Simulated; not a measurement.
# GeNH2 (doublet): correlated methods under varied settings at twist about Ge1–N2 = 43.6°, part 2 of 2

Gaussian basis; the settings change from run to run. Earlier steps stand in the parts before.

**6. CASCI(5,3)/STO-3G**

in.yaml reads:

```yaml
crystal:
  periodic: [false, false, false]
  atoms:
    - {symbol: Ge, position_ang: [0.006315, -0.053080, 0.287324]}
    - {symbol: N, position_ang: [0.006315, 0.196668, -1.407157]}
    - {symbol: H, position_ang: [0.006315, 1.383100, 0.948239]}
    - {symbol: H, position_ang: [-0.549172, -0.290741, -2.100638]}
basis:
  gaussian: {orbitals: STO-3G}
magnetization: {spin_polarized: false, initial_magnetization: 1}
correlation: {active_space: {window: {electrons: 5, orbitals: 3}, fixed_orbitals: true}}
```

Launch:

```bash
dft run in.yaml --threads 1 --pin off --events-out ev --progress --plain --max-ram 2393MiB
```

The log of the run:

```text
Functional definition: HF
  name "HF"
  cite "Fock, Z. Phys. 61, 126 (1930) doi:10.1007/BF01340294"
  parent pbe
  exchange = exact_x
  correlation = 0
270 factors; integrals over basis functions are off by at most 3.2e-5 eV
mean field evaluation 1: about -57318.7913 eV, gradient 2.4e1 eV
mean field evaluation 2: about -57318.8179 eV, gradient 2.4e1 eV
mean field evaluation 4: about -57321.7530 eV, gradient 3.7e0 eV
mean field evaluation 8: about -57322.4552 eV, gradient 3.1e-1 eV
mean field evaluation 16: about -57322.4602 eV, gradient 1.8e-6 eV
mean field evaluation 32: about -57318.7879 eV, gradient 1.7e1 eV
mean field -57322.46019444 eV, -2106.5615575865 hartree, gradient 1.8e-6 eV, S^2 0.750000; 5 other end points of the search recorded, 0 dependent functions left out
reference -57322.46019444 eV, -2106.5615575865 hartree; 21, 20 occupied and 4, 5 virtual orbitals, 270 factors
state -57322.46019444 eV, -2106.5615575865 hartree
Total energy: -57322.46019444 eV, -2106.5615575865 hartree
```

It took 0.27 s on 1 thread of Intel Xeon Platinum 8488C, shared host.

From the report: 3 determinants; active occupations 2.00, 2.00, 1.00. With so small a space the active step adds no correlation: the energy is the mean field's.

**7. CCSD(T)/def2-SVP**

in.yaml reads:

```yaml
crystal:
  periodic: [false, false, false]
  atoms:
    - {symbol: Ge, position_ang: [0.006315, -0.053080, 0.287324]}
    - {symbol: N, position_ang: [0.006315, 0.196668, -1.407157]}
    - {symbol: H, position_ang: [0.006315, 1.383100, 0.948239]}
    - {symbol: H, position_ang: [-0.549172, -0.290741, -2.100638]}
basis:
  gaussian: {orbitals: def2-SVP}
magnetization: {spin_polarized: true, initial_magnetization: 1}
hamiltonian: {xc: {name: B3LYP}}
correlation: {method: ccsd_t, electrons: outside_noble_gas, diis_vectors: 12}
```

The command is unchanged.

The log of the run:

```text
Functional definition: B3LYP
  name "B3LYP"
  cite "Stephens, Devlin, Chabalowski & Frisch, J. Phys. Chem. 98, 11623 (1994) doi:10.1021/j100096a001"
  cite "Becke, Phys. Rev. A 38, 3098 (1988) doi:10.1103/PhysRevA.38.3098"
  cite "Lee, Yang & Parr, Phys. Rev. B 37, 785 (1988) doi:10.1103/PhysRevB.37.785"
  cite "Vosko, Wilk & Nusair, Can. J. Phys. 58, 1200 (1980) doi:10.1139/p80-159"
  parameter a0 = 0.2
  parameter ax = 0.72
  parameter ac = 0.81
  exchange = (1 - a0 - ax)*slater_x + ax*b88_x + a0*exact_x
  correlation = (1 - ac)*vwn_rpa_c + ac*lyp_c
562 factors; integrals over basis functions are off by at most 1.2e-3 eV
mean field evaluation 1: about -58019.9224 eV, gradient 4.9e1 eV
mean field evaluation 2: about -58019.9667 eV, gradient 4.9e1 eV
mean field evaluation 4: about -58028.8184 eV, gradient 1.8e1 eV
mean field evaluation 8: about -58031.4694 eV, gradient 5.1e-1 eV
mean field evaluation 16: about -58031.4766 eV, gradient 1.1e-2 eV
mean field evaluation 32: about -57984.7491 eV, gradient 4.2e1 eV
mean field evaluation 64: about -58029.9761 eV, gradient 1.4e1 eV
mean field -58031.47665320 eV, -2132.6174318576 hartree, gradient 1.7e-6 eV, S^2 0.763401; 2 other end points of the search recorded, 0 dependent functions left out
15 core orbitals not correlated: weight in the atoms' cores, before any rotation towards them, 0.996 or more for the frozen orbitals, at most 0.003 for the correlated occupied ones
reference -57975.53316206 eV, -2130.5615464778 hartree; 6, 5 occupied and 35, 36 virtual orbitals, 562 factors
second order -7.34064817 eV of doubles, -0.34304091 eV of singles
cycle   1  -7.26291222 eV  change    4.2e-1 eV  update   1.2e-1
cycle   2  -7.62628188 eV  change   -3.6e-1 eV  update   4.8e-2
cycle   3  -7.71749708 eV  change   -9.1e-2 eV  update   1.7e-2
cycle   4  -7.72800733 eV  change   -1.1e-2 eV  update   8.1e-3
cycle   5  -7.72784663 eV  change    1.6e-4 eV  update   4.9e-3
cycle   6  -7.72575629 eV  change    2.1e-3 eV  update   2.7e-3
cycle   7  -7.72555587 eV  change    2.0e-4 eV  update   1.4e-3
cycle   8  -7.72584853 eV  change   -2.9e-4 eV  update   6.4e-4
cycle   9  -7.72557205 eV  change    2.8e-4 eV  update   2.7e-4
cycle  10  -7.72557078 eV  change    1.3e-6 eV  update   1.5e-4
cycle  11  -7.72564340 eV  change   -7.3e-5 eV  update   9.2e-5
cycle  12  -7.72561282 eV  change    3.1e-5 eV  update   5.1e-5
cycle  13  -7.72561056 eV  change    2.3e-6 eV  update   2.2e-5
cycle  14  -7.72561564 eV  change   -5.1e-6 eV  update   1.1e-5
perturbative correction -0.36629835 eV, -0.0134612160 hartree
Total energy: -57983.62507604 eV, -2130.8589188319 hartree
```

It took 3.5 s on 1 thread of Intel Xeon Platinum 8488C, shared host.

From the report: ⟨S²⟩ of the determinant 0.763 (pure doublet: 0.75); correlation -8.0919 eV; T1 0.016; largest double amplitude 0.08. The orbitals are Kohn-Sham ones, so correlation energy and T1 don't compare with those on Hartree-Fock orbitals.

**8. CCSD(T) on UHF/STO-3G**

in.yaml, as its differences from that of step 7:

```diff
@@ -8,5 +8,4 @@
 basis:
-  gaussian: {orbitals: def2-SVP}
+  gaussian: {orbitals: STO-3G}
 magnetization: {spin_polarized: true, initial_magnetization: 1}
-hamiltonian: {xc: {name: B3LYP}}
-correlation: {method: ccsd_t, electrons: outside_noble_gas, diis_vectors: 12}
+correlation: {method: ccsd_t, electrons: all, diis_vectors: 4}
```

Same command.

The log of the run:

```text
Functional definition: HF
  name "HF"
  cite "Fock, Z. Phys. 61, 126 (1930) doi:10.1007/BF01340294"
  parent pbe
  exchange = exact_x
  correlation = 0
270 factors; integrals over basis functions are off by at most 3.2e-5 eV
mean field evaluation 1: about -57319.1787 eV, gradient 1.7e1 eV
mean field evaluation 2: about -57319.2053 eV, gradient 1.7e1 eV
mean field evaluation 4: about -57321.9256 eV, gradient 3.1e0 eV
mean field evaluation 8: about -57322.6109 eV, gradient 4.4e-1 eV
mean field evaluation 16: about -57322.6568 eV, gradient 2.2e-5 eV
mean field evaluation 32: about -57321.4083 eV, gradient 5.1e0 eV
mean field evaluation 64: about -57321.2362 eV, gradient 8.2e-1 eV
mean field evaluation 96: about -57320.9876 eV, gradient 7.4e-1 eV
mean field -57322.65682347 eV, -2106.5687835703 hartree, gradient 2.8e-6 eV, S^2 0.957357; 4 other end points of the search recorded, 0 dependent functions left out
reference -57322.65682347 eV, -2106.5687835703 hartree; 21, 20 occupied and 4, 5 virtual orbitals, 270 factors
second order -1.81911291 eV of doubles, -0.00000000 eV of singles
cycle   1  -2.16093629 eV  change   -3.4e-1 eV  update   9.6e-2
cycle   2  -2.47960973 eV  change   -3.2e-1 eV  update   5.7e-2
cycle   3  -2.68059679 eV  change   -2.0e-1 eV  update   4.4e-2
cycle   4  -2.81711273 eV  change   -1.4e-1 eV  update   3.0e-2
cycle   5  -2.86848713 eV  change   -5.1e-2 eV  update   1.6e-2
cycle   6  -2.89539739 eV  change   -2.7e-2 eV  update   9.4e-3
cycle   7  -2.90205302 eV  change   -6.7e-3 eV  update   6.0e-3
cycle   8  -2.91017415 eV  change   -8.1e-3 eV  update   4.1e-3
cycle   9  -2.91271427 eV  change   -2.5e-3 eV  update   2.2e-3
cycle  10  -2.91354129 eV  change   -8.3e-4 eV  update   1.3e-3
cycle  11  -2.91416127 eV  change   -6.2e-4 eV  update   8.3e-4
cycle  12  -2.91502878 eV  change   -8.7e-4 eV  update   5.9e-4
cycle  13  -2.91569083 eV  change   -6.6e-4 eV  update   4.1e-4
cycle  14  -2.91643565 eV  change   -7.4e-4 eV  update   2.9e-4
cycle  15  -2.91688190 eV  change   -4.5e-4 eV  update   2.0e-4
cycle  16  -2.91717367 eV  change   -2.9e-4 eV  update   1.5e-4
cycle  17  -2.91739021 eV  change   -2.2e-4 eV  update   1.1e-4
cycle  18  -2.91747472 eV  change   -8.5e-5 eV  update   8.1e-5
cycle  19  -2.91754229 eV  change   -6.8e-5 eV  update   5.9e-5
cycle  20  -2.91756663 eV  change   -2.4e-5 eV  update   4.1e-5
cycle  21  -2.91759195 eV  change   -2.5e-5 eV  update   2.9e-5
cycle  22  -2.91761276 eV  change   -2.1e-5 eV  update   2.2e-5
cycle  23  -2.91763368 eV  change   -2.1e-5 eV  update   1.6e-5
cycle  24  -2.91765296 eV  change   -1.9e-5 eV  update   1.2e-5
cycle  25  -2.91766497 eV  change   -1.2e-5 eV  update   8.7e-6
cycle  26  -2.91767318 eV  change   -8.2e-6 eV  update   6.7e-6
perturbative correction -0.11750222 eV, -0.0043181269 hartree
Total energy: -57325.69199887 eV, -2106.6803242089 hartree
```

Wall time 1.5 s (1 thread of Intel Xeon Platinum 8488C, shared host).

From the report: ⟨S²⟩ of the determinant 0.957 (pure doublet: 0.75); correlation -3.0352 eV; T1 0.044; largest double amplitude 0.18.

**9. MP2 on UHF/cc-pVDZ**

in.yaml, as its differences from that of step 8:

```diff
@@ -8,4 +8,4 @@
 basis:
-  gaussian: {orbitals: STO-3G}
+  gaussian: {orbitals: cc-pVDZ}
 magnetization: {spin_polarized: true, initial_magnetization: 1}
-correlation: {method: ccsd_t, electrons: all, diis_vectors: 4}
+correlation: {method: mp2, electrons: valence}
```

Launched as before.

The log of the run:

```text
Functional definition: HF
  name "HF"
  cite "Fock, Z. Phys. 61, 126 (1930) doi:10.1007/BF01340294"
  parent pbe
  exchange = exact_x
  correlation = 0
551 factors; integrals over basis functions are off by at most 1.2e-3 eV
mean field evaluation 1: about -57979.4309 eV, gradient 2.7e1 eV
mean field evaluation 2: about -57979.4335 eV, gradient 2.7e1 eV
mean field evaluation 4: about -57983.4684 eV, gradient 2.8e0 eV
mean field evaluation 8: about -57983.9743 eV, gradient 6.8e-1 eV
mean field evaluation 16: about -57984.0592 eV, gradient 5.1e-2 eV
mean field evaluation 32: about -57982.2905 eV, gradient 5.9e0 eV
mean field -57984.05920764 eV, -2130.8748728737 hartree, gradient 3.8e-6 eV, S^2 0.941948; 4 other end points of the search recorded, 0 dependent functions left out
10 core orbitals not correlated: weight in the atoms' cores, before any rotation towards them, 1.000 or more for the frozen orbitals, at most 0.000 for the correlated occupied ones
reference -57984.05920764 eV, -2130.8748728737 hartree; 11, 10 occupied and 30, 31 virtual orbitals, 551 factors
second order -6.41251229 eV of doubles, -0.00000000 eV of singles
Total energy: -57990.47171993 eV, -2131.1105283538 hartree
```

Wall time 1.4 s (1 thread of Intel Xeon Platinum 8488C, shared host).

From the report: ⟨S²⟩ of the determinant 0.942 (pure doublet: 0.75).

**10. CASSCF(5,5)/cc-pVDZ**

in.yaml, as its differences from that of step 9:

```diff
@@ -9,3 +9,4 @@
   gaussian: {orbitals: cc-pVDZ}
-magnetization: {spin_polarized: true, initial_magnetization: 1}
-correlation: {method: mp2, electrons: valence}
+magnetization: {spin_polarized: false, initial_magnetization: 1}
+correlation: {active_space: {window: {electrons: 5, orbitals: 5}, states: [{multiplicity: 2, weights: [1, 1]}, {multiplicity: 4, weights: [1]}], root: 0}}
+output: {forces: true}
```

Same command.

The log of the run:

```text
Functional definition: HF
  name "HF"
  cite "Fock, Z. Phys. 61, 126 (1930) doi:10.1007/BF01340294"
  parent pbe
  exchange = exact_x
  correlation = 0
997 factors; integrals over basis functions are off by at most 1.9e-7 eV
mean field evaluation 1: about -57979.2022 eV, gradient 3.7e1 eV
mean field evaluation 2: about -57979.2329 eV, gradient 3.7e1 eV
mean field evaluation 4: about -57983.2454 eV, gradient 3.5e0 eV
mean field evaluation 8: about -57983.3844 eV, gradient 2.4e0 eV
mean field evaluation 16: about -57983.7897 eV, gradient 4.9e-2 eV
mean field evaluation 32: about -57982.5094 eV, gradient 1.0e1 eV
mean field -57983.78975068 eV, -2130.8649705130 hartree, gradient 7.8e-6 eV, S^2 0.750000; 6 other end points of the search recorded, 0 dependent functions left out
reference -57983.78975068 eV, -2130.8649705130 hartree; 21, 20 occupied and 30, 31 virtual orbitals, 997 factors
state -57984.91648188 eV, -2130.9063771211 hartree
state -57983.35231581 eV, -2130.8488950781 hartree
state -57982.54044697 eV, -2130.8190594485 hartree
the calculation of the forces begins
Total energy: -57984.91648188 eV, -2130.9063771211 hartree
Atom 0 at     0.006315    -0.053080     0.287324 Å, force    -0.260233    -0.091187     1.400618 eV/Å
Atom 1 at     0.006315     0.196668    -1.407157 Å, force    -0.817042     0.662657    -1.319616 eV/Å
Atom 2 at     0.006315     1.383100     0.948239 Å, force     0.385002    -0.239595    -0.106572 eV/Å
Atom 3 at    -0.549172    -0.290741    -2.100638 Å, force     0.692272    -0.331875     0.025570 eV/Å
Dipole moment:    -0.179106    -0.150344     0.012932 e Å
```

Wall time 6 s (1 thread of Intel Xeon Platinum 8488C, shared host).

From the report: 100 determinants; active occupations (of the averaged states) 1.95, 1.34, 1.26, 0.43, 0.02.

**11. The runs in one table**

 † marks a result that the program doubts.

```
                                           level         correlated  functions  energy (eV)    time
                                       HF/STO-3G                            25  -57322.4602  0.42 s
MRCISD+Q(3,2)/STO-3G (lowest root of an average)  outside noble gas         25  -57325.6340  0.36 s
                             MP2 on ROHF/cc-pVDZ  outside noble gas         51  -57989.9803   3.1 s
                             NEVPT2(3,3)/6-31G †  outside noble gas         42  -57978.8473   2.9 s
                               CASCI(5,3)/STO-3G                            25  -57322.4602  0.27 s
            CCSD(T)/def2-SVP (on B3LYP orbitals)  outside noble gas         56  -57983.6251   3.5 s
                           CCSD(T) on UHF/STO-3G                all         25  -57325.6920   1.5 s
                              MP2 on UHF/cc-pVDZ            valence         51  -57990.4717   1.4 s
 CASSCF(5,5)/cc-pVDZ (lowest root of an average)                            51  -57984.9165     6 s
```

**12. Results**

This closing draws on all 2 parts.

| quantity | value |
| --- | --- |
| runs | 9 |
| quickest | CASCI(5,3)/STO-3G, 0.27 s |
| slowest | CASSCF(5,5)/cc-pVDZ (lowest root of an average), 6 s |

What this shows: Total energies in different bases, with other cores or another treatment of relativity can't be set against each other. CASSCF(5,5)/cc-pVDZ (lowest root of an average) took 22 times as long as CASCI(5,3)/STO-3G; the jobs differ in more than the method.
